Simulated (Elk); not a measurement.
# LiLaO3 (Pm-3m) in Elk: settings compared

The runs below take LiLaO3 through band structure, with PBEsol, LDA.

Program: Elk 11.2.3 (patched build). These are calculated values, not measurements. Logs are shortened: lines on timing, memory, paths and dates and some standing lists are left out, and cuts for length are marked.

## 1. Starting point

The structure is cubic, space group Pm-3m (No. 221). The conventional cell has a = 3.823 Å, b = 3.823 Å, c = 3.823 Å, α = 90.00°, β = 90.00°, γ = 90.00°. La (site symmetry m-3m) has 12 O at 2.70 Å as nearest neighbours. Around O (site symmetry 4/mmm) lie 2 Li at 1.91 Å. Li (site symmetry m-3m) has 6 O at 1.91 Å as nearest neighbours.

The cell comes from a database or a generator and needn't be the stable form of this composition.

## 2. Band structure, PBEsol

elk.in reads:

```
tasks
  0
  21

xctype
  22

rgkmax
  8.0

gmaxvr
  14.0

lmaxapw
  9

lmaxo
  8

nrmtscf
  1.5

nempty
  8

epspot
  1e-06

epsengy
  1e-05

maxscl
  120

stype
  3

swidth
  0.001837466

tforce
  .true.

plot1d
  6 80
  0.0 0.0 0.0
  0.0 0.5 0.0
  0.5 0.5 0.0
  0.0 0.0 0.0
  0.5 0.5 0.5
  0.0 0.5 0.0

sppath
  './'

avec
  7.22372755523 0.00000000000 0.00000000000
  0.00000000000 7.22372755523 0.00000000000
  0.00000000000 0.00000000000 7.22372755523

atoms
  3
  'La.in'
  1
  0.0000000000 0.0000000000 0.0000000000   0.000 0.000 0.000
  'O.in'
  3
  0.0000000000 0.5000000000 0.5000000000   0.000 0.000 0.000
  0.5000000000 0.0000000000 0.5000000000   0.000 0.000 0.000
  0.5000000000 0.5000000000 0.0000000000   0.000 0.000 0.000
  'Li.in'
  1
  0.5000000000 0.5000000000 0.5000000000   0.000 0.000 0.000

ngridk
  7 7 7
```

La.in reads:

```
 'La'                                       : spsymb
 'lanthanum'                                : spname
  -57.0000                                  : spzn
   253209.2366                              : spmass
  0.264906E-06    2.6200    51.9000    700    : rminsp, rmt, rmaxsp, nrmt
  19                                        : nstsp
   1   0   1   2.00000  T                   : nsp, lsp, ksp, occsp, spcore
   2   0   1   2.00000  T
   2   1   1   2.00000  T
   2   1   2   4.00000  T
   3   0   1   2.00000  T
   3   1   1   2.00000  T
   3   1   2   4.00000  T
   3   2   2   4.00000  T
   3   2   3   6.00000  T
   4   0   1   2.00000  T
   4   1   1   2.00000  T
   4   1   2   4.00000  T
   4   2   2   4.00000  T
   4   2   3   6.00000  T
   5   0   1   2.00000  F
   5   1   1   2.00000  F
   5   1   2   4.00000  F
   5   2   2   1.00000  F
   6   0   1   2.00000  F
   1                                        : apword
    0.1500   0  F                           : apwe0, apwdm, apwve
   0                                        : nlx
  6    : nlorb
   0   2                                    : lorbl, lorbord
    0.1500   0  F                           : lorbe0, lorbdm, lorbve
    0.1500   1  F
   1   2                                    : lorbl, lorbord
    0.1500   0  F                           : lorbe0, lorbdm, lorbve
    0.1500   1  F
   2   2                                    : lorbl, lorbord
    0.1500   0  F                           : lorbe0, lorbdm, lorbve
    0.1500   1  F
   0   2                                    : lorbl, lorbord
    0.1500   0  F                           : lorbe0, lorbdm, lorbve
   -1.4321   0  T
   1   2                                    : lorbl, lorbord
    0.1500   0  F                           : lorbe0, lorbdm, lorbve
   -0.7953   0  T
   3   2
    0.5000   0  F
    0.5000   1  F
```

O.in reads:

```
 'O'                                        : spsymb
 'oxygen'                                   : spname
  -8.00000                                  : spzn
   29165.12205                              : spmass
  0.707107E-06    1.6800    30.4661    300    : rminsp, rmt, rmaxsp, nrmt
   4                                        : nstsp
   1   0   1   2.00000  T                   : nsp, lsp, ksp, occsp, spcore
   2   0   1   2.00000  F
   2   1   1   2.00000  F
   2   1   2   2.00000  F
   1                                        : apword
    0.1500   0  F                           : apwe0, apwdm, apwve
   0                                        : nlx
   3                                        : nlorb
   0   2                                    : lorbl, lorbord
    0.1500   0  F                           : lorbe0, lorbdm, lorbve
    0.1500   1  F
   1   2                                    : lorbl, lorbord
    0.1500   0  F                           : lorbe0, lorbdm, lorbve
    0.1500   1  F
   0   2                                    : lorbl, lorbord
    0.1500   0  F                           : lorbe0, lorbdm, lorbve
   -0.8727   0  T
```

Li.in reads:

```
 'Li'                                       : spsymb
 'lithium'                                  : spname
  -3.00000                                  : spzn
   12652.66898                              : spmass
  0.115470E-05    1.6800    55.0825    300    : rminsp, rmt, rmaxsp, nrmt
   2                                        : nstsp
   1   0   1   2.00000  F                   : nsp, lsp, ksp, occsp, spcore
   2   0   1   1.00000  F
   1                                        : apword
    0.1500   0  F                           : apwe0, apwdm, apwve
   0                                        : nlx
   3                                        : nlorb
   0   2                                    : lorbl, lorbord
    0.1500   0  F                           : lorbe0, lorbdm, lorbve
    0.1500   1  F
   1   2                                    : lorbl, lorbord
    0.1500   0  F                           : lorbe0, lorbdm, lorbve
    0.1500   1  F
   0   2                                    : lorbl, lorbord
    0.1500   0  F                           : lorbe0, lorbdm, lorbve
   -1.8784   0  T
```

Potentials or basis: APW+lo.

Run with:

```sh
$ OMP_NUM_THREADS=8 elk
```

INFO.OUT:

```text
┌─────────────────────────┐
│ Elk code version 11.2.3 │
└─────────────────────────┘

All units are atomic (Hartree, Bohr, etc.)

┌─────────────────────────────────────────────────┐
│ Ground-state run starting from atomic densities │
└─────────────────────────────────────────────────┘

Lattice vectors :
   7.223727555       0.000000000       0.000000000
   0.000000000       7.223727555       0.000000000
   0.000000000       0.000000000       7.223727555

Reciprocal lattice vectors :
  0.8697982114       0.000000000       0.000000000
   0.000000000      0.8697982114       0.000000000
   0.000000000       0.000000000      0.8697982114

Unit cell volume      :    376.9502835
Brillouin zone volume :   0.6580449049

Muffin-tin inner radius fraction :   0.1000000000E-01

Nuclei treated as point charges

Species : 1 (La)
 parameters loaded from : La.in
 name : lanthanum
 nuclear charge    :   -57.00000000
 electronic charge :    57.00000000
 atomic mass :    253209.2366
 muffin-tin radius :    2.620000000
 number of radial points in muffin-tin :   1049
 inner part over the whole radius :   0.9886592635E-02
 number on inner part of muffin-tin    :    756
 approximate nuclear radius :   0.9226798129E-04
 number of mesh points to nuclear radius :    398
 atomic positions (lattice), magnetic fields (Cartesian) :
  1 :   0.00000000  0.00000000  0.00000000    0.00000000  0.00000000  0.00000000

Species : 2 (O)
 parameters loaded from : O.in
 name : oxygen
 nuclear charge    :   -8.000000000
 electronic charge :    8.000000000
 atomic mass :    29165.12205
 muffin-tin radius :    1.680000000
 number of radial points in muffin-tin :    449
 inner part over the whole radius :   0.9917469412E-02
 number on inner part of muffin-tin    :    312
 approximate nuclear radius :   0.5115538663E-04
 number of mesh points to nuclear radius :    140
 atomic positions (lattice), magnetic fields (Cartesian) :
  1 :   0.00000000  0.50000000  0.50000000    0.00000000  0.00000000  0.00000000
  2 :   0.50000000  0.00000000  0.50000000    0.00000000  0.00000000  0.00000000
  3 :   0.50000000  0.50000000  0.00000000    0.00000000  0.00000000  0.00000000

Species : 3 (Li)
 parameters loaded from : Li.in
 name : lithium
 nuclear charge    :   -3.000000000
 electronic charge :    3.000000000
 atomic mass :    12652.66898
 muffin-tin radius :    1.680000000
 number of radial points in muffin-tin :    449
 inner part over the whole radius :   0.9790055291E-02
 number on inner part of muffin-tin    :    307
 approximate nuclear radius :   0.4000070961E-04
 number of mesh points to nuclear radius :    122
 atomic positions (lattice), magnetic fields (Cartesian) :
  1 :   0.50000000  0.50000000  0.50000000    0.00000000  0.00000000  0.00000000

Total number of atoms per unit cell :    5
Total muffin-tin volume :    154.7810592
 ratio of muffin-tin to unit cell volume :   0.4106139880

Spin treatment :
 spin-unpolarised

Number of Bravais lattice symmetries :   48
Number of crystal symmetries         :   48
Crystal has inversion symmetry
Real symmetric eigensolver will be used

k-point grid :      7     7     7
k-point offset :    0.000000000       0.000000000       0.000000000
k-point set is reduced with full crystal symmetry group
Total number of k-points :       20

Muffin-tin radius times maximum |G+k| :    8.000000000
 using average radius
[... 67 lines left out ...]
 electron entropic           :    -0.22281455597385E-02
 total energy                :     -8728.0506554342
[... 12 lines left out ...]
 interstitial                :    5.655965221
 muffin-tins (core leakage)
  species : 1 (La)
   atom 1                    :    53.69556275     (  0.6092708719E-03)
  species : 2 (O)
   atom 1                    :    7.469282025     ( -0.8996444505E-06)
   atom 2                    :    7.469282025     ( -0.8996444505E-06)
   atom 3                    :    7.469282025     ( -0.8996444505E-06)
  species : 3 (Li)
   atom 1                    :    2.240625952     (   0.000000000    )
 total in muffin-tins        :    78.34403478
 total calculated charge     :    83.99932428
 total charge                :    84.00000000
 error                       :   0.6757200030E-03

┌─────────────────┐
│ Loop number : 2 │
└─────────────────┘

Energies :
 Fermi                       :     0.22343775770995E-01
 sum of occupied eigenvalues :     -5362.5270374175
 electron kinetic            :      9317.6222656576
 core electron kinetic       :      9207.5908069074
 Coulomb                     :     -17821.090961921
 Coulomb potential           :     -14379.411805036
 nuclear-nuclear             :     -823.27439791811
 electron-nuclear            :     -19629.082366792
 Madelung                    :     -10631.385059403
 xc potential                :     -300.73749803909
 exchange                    :     -223.14641426004
 correlation                 :     -4.5946612935911
 electron entropic           :    -0.22306876491184E-02
 total energy                :     -8731.2120025042
[... 12 lines left out ...]
 interstitial                :    5.667295521
 muffin-tins (core leakage)
  species : 1 (La)
   atom 1                    :    53.70269597     (  0.6083274105E-03)
  species : 2 (O)
   atom 1                    :    7.462990951     ( -0.8996086045E-06)
   atom 2                    :    7.462990951     ( -0.8996086045E-06)
   atom 3                    :    7.462990951     ( -0.8996086045E-06)
  species : 3 (Li)
   atom 1                    :    2.241035652     (   0.000000000    )
 total in muffin-tins        :    78.33270448
 total calculated charge     :    83.99932559
 total charge                :    84.00000000
 error                       :   0.6744130849E-03

RMS change in Kohn-Sham potential (target) :    4.851315999     (  0.1000000000E-05)
Absolute change in total energy (target)   :    3.161347070     (  0.1000000000E-04)

[... 14 loops left out; their totals and residuals stand in TOTENERGY.OUT and RMSDVS.OUT ...]

┌──────────────────┐
│ Loop number : 17 │
└──────────────────┘

Energies :
 Fermi                       :     0.24452057233357
 sum of occupied eigenvalues :     -5351.0287114490
 electron kinetic            :      9321.2439189506
 core electron kinetic       :      9209.1706459105
 Coulomb                     :     -17820.825803102
 Coulomb potential           :     -14373.472697631
 nuclear-nuclear             :     -823.27439791811
 electron-nuclear            :     -19634.248005706
 Madelung                    :     -10634.089454287
 xc potential                :     -298.79993276902
 exchange                    :     -222.84701667922
 correlation                 :     -4.6036749871867
 electron entropic           :    -0.20497191454194E-02
 total energy                :     -8727.0346255374
[... 12 lines left out ...]
 interstitial                :    6.053212991
 muffin-tins (core leakage)
  species : 1 (La)
   atom 1                    :    54.06095430     (  0.5816544608E-03)
  species : 2 (O)
   atom 1                    :    7.212958960     ( -0.8989590357E-06)
   atom 2                    :    7.212958960     ( -0.8989590357E-06)
   atom 3                    :    7.212958960     ( -0.8989590357E-06)
  species : 3 (Li)
   atom 1                    :    2.246955827     (   0.000000000    )
 total in muffin-tins        :    77.94678701
 total calculated charge     :    83.99937028
 total charge                :    84.00000000
 error                       :   0.6297236666E-03

RMS change in Kohn-Sham potential (target) :   0.1627918698E-06 (  0.1000000000E-05)
Absolute change in total energy (target)   :   0.1014052032E-05 (  0.1000000000E-04)

Convergence targets achieved

┌──────────────────┐
│ Loop number : 18 │
└──────────────────┘

Energies :
 Fermi                       :     0.24452058383591
 sum of occupied eigenvalues :     -5351.0287114599
 electron kinetic            :      9321.2439203527
 core electron kinetic       :      9209.1706474814
 Coulomb                     :     -17820.825804556
 Coulomb potential           :     -14373.472698850
 nuclear-nuclear             :     -823.27439791811
 electron-nuclear            :     -19634.248007378
 Madelung                    :     -10634.089455131
 xc potential                :     -298.79993296221
 exchange                    :     -222.84701669948
 correlation                 :     -4.6036749868406
 electron entropic           :    -0.20497190584146E-02
 total energy                :     -8727.0346256089
[... 12 lines left out ...]
 interstitial                :    6.053213001
 muffin-tins (core leakage)
  species : 1 (La)
   atom 1                    :    54.06095428     (  0.5816544586E-03)
  species : 2 (O)
   atom 1                    :    7.212958965     ( -0.8989589402E-06)
   atom 2                    :    7.212958965     ( -0.8989589402E-06)
   atom 3                    :    7.212958965     ( -0.8989589402E-06)
  species : 3 (Li)
   atom 1                    :    2.246955829     (   0.000000000    )
 total in muffin-tins        :    77.94678700
 total calculated charge     :    83.99937028
 total charge                :    84.00000000
 error                       :   0.6297236641E-03

┌──────────────────────────────┐
│ Self-consistent loop stopped │
└──────────────────────────────┘

Warning : core states of species 1 leak from the muffin-tin :   0.5816544586E-03

Warning : forces by one radial function for each l from d on (see nxlo)

Wrote STATE.OUT

Warning : forces can be off the total's slope at a low rgkmax or by a GGA

Forces :
 species :    1 (La)
  atom :    1
   Hellmann-Feynman          :     0.00000000    0.00000000    0.00000000
   IBS                       :    -0.00000000   -0.00000000    0.00000000
   total force               :    -0.00000000   -0.00000000    0.00000000
   total magnitude           :     0.00000000
 species :    2 (O)
  atom :    1
   Hellmann-Feynman          :     0.00000000   -0.00000000    0.00000000
   IBS                       :    -0.00000000    0.00000000    0.00000000
   total force               :    -0.00000000    0.00000000    0.00000000
   total magnitude           :     0.00000000
  atom :    2
   Hellmann-Feynman          :     0.00000000    0.00000000    0.00000000
   IBS                       :    -0.00000000   -0.00000000    0.00000000
   total force               :     0.00000000   -0.00000000    0.00000000
   total magnitude           :     0.00000000
  atom :    3
   Hellmann-Feynman          :     0.00000000    0.00000000    0.00000000
   IBS                       :     0.00000000   -0.00000000    0.00000000
   total force               :     0.00000000   -0.00000000    0.00000000
   total magnitude           :     0.00000000
 species :    3 (Li)
  atom :    1
   Hellmann-Feynman          :    -0.00000000   -0.00000000    0.00000000
   IBS                       :     0.00000000    0.00000000    0.00000000
   total force               :     0.00000000    0.00000000    0.00000000
   total magnitude           :     0.00000000
```

Run time: 42 s. Hardware: 8 threads of Intel Xeon at 2.50GHz (Skylake/Cascade Lake), shared host; peak memory 0.4 GiB.

What came out:

| Quantity | Value |
| --- | --- |
| Free energy | -237474.7100 eV |
| Band gap along the path | none (metal or under the smearing width) |
| Density of states at the Fermi level | 6.97 states/eV per cell |

Levels at the corners of the path, in eV from the Fermi level:
| point | band 11 | band 12 | band 13 | band 14 | band 15 | band 16 | band 17 | band 18 | band 19 | band 20 |
| --- | --- | --- | --- | --- | --- | --- | --- | --- | --- | --- |
| Γ | -2.97 | -1.15 | -1.15 | -1.15 | 0.34 | 0.34 | 0.34 | 3.76 | 3.76 | 4.69 |
| X | -2.28 | -2.05 | -1.23 | -1.21 | -1.21 | -0.39 | -0.39 | 4.39 | 4.60 | 4.67 |
| M | -2.16 | -2.16 | -1.96 | -1.00 | -1.00 | 0.08 | 0.15 | 4.42 | 4.42 | 4.71 |
| Γ | -2.97 | -1.15 | -1.15 | -1.15 | 0.34 | 0.34 | 0.34 | 3.76 | 3.76 | 4.69 |
| R | -1.86 | -1.86 | 0.10 | 0.10 | 0.10 | 0.18 | 0.18 | 4.54 | 4.54 | 4.54 |
| X | -2.28 | -2.05 | -1.23 | -1.21 | -1.21 | -0.39 | -0.39 | 4.39 | 4.60 | 4.67 |

Caveat: spin-orbit coupling is left out, which moves the levels of the heavy elements; some core charge leaks from the spheres.

## 3. Band structure, LDA

Changes to elk.in since step 2:

```diff
@@ -5,3 +5,3 @@
 xctype
-  22
+  3
```

La.in is that of step 2.

O.in is that of step 2.

Li.in is that of step 2.

Potentials or basis: APW+lo.

Run with:

```sh
$ OMP_NUM_THREADS=8 elk
```

Wall time 42 s (8 threads of Intel Xeon at 2.50GHz (Skylake/Cascade Lake), shared host); peak memory 0.42 GiB.

The run converged. Its results:

* Free energy: -237371.8296 eV
* Band gap along the path: none (metal or under the smearing width)
* Density of states at the Fermi level: 6.96 states/eV per cell

Levels at the corners of the path, in eV from the Fermi level:
| point | band 13 | band 14 | band 15 | band 16 | band 17 | band 18 |
| --- | --- | --- | --- | --- | --- | --- |
| Γ | -1.15 | -1.15 | 0.34 | 0.34 | 0.34 | 3.77 |
| X | -1.22 | -1.21 | -1.21 | -0.39 | -0.39 | 4.34 |
| M | -1.98 | -0.99 | -0.99 | 0.08 | 0.15 | 4.37 |
| Γ | -1.15 | -1.15 | 0.34 | 0.34 | 0.34 | 3.77 |
| R | 0.11 | 0.11 | 0.11 | 0.18 | 0.18 | 4.49 |
| X | -1.22 | -1.21 | -1.21 | -0.39 | -0.39 | 4.34 |

Caveat: spin-orbit coupling is left out, which moves the levels of the heavy elements; some core charge leaks from the spheres.
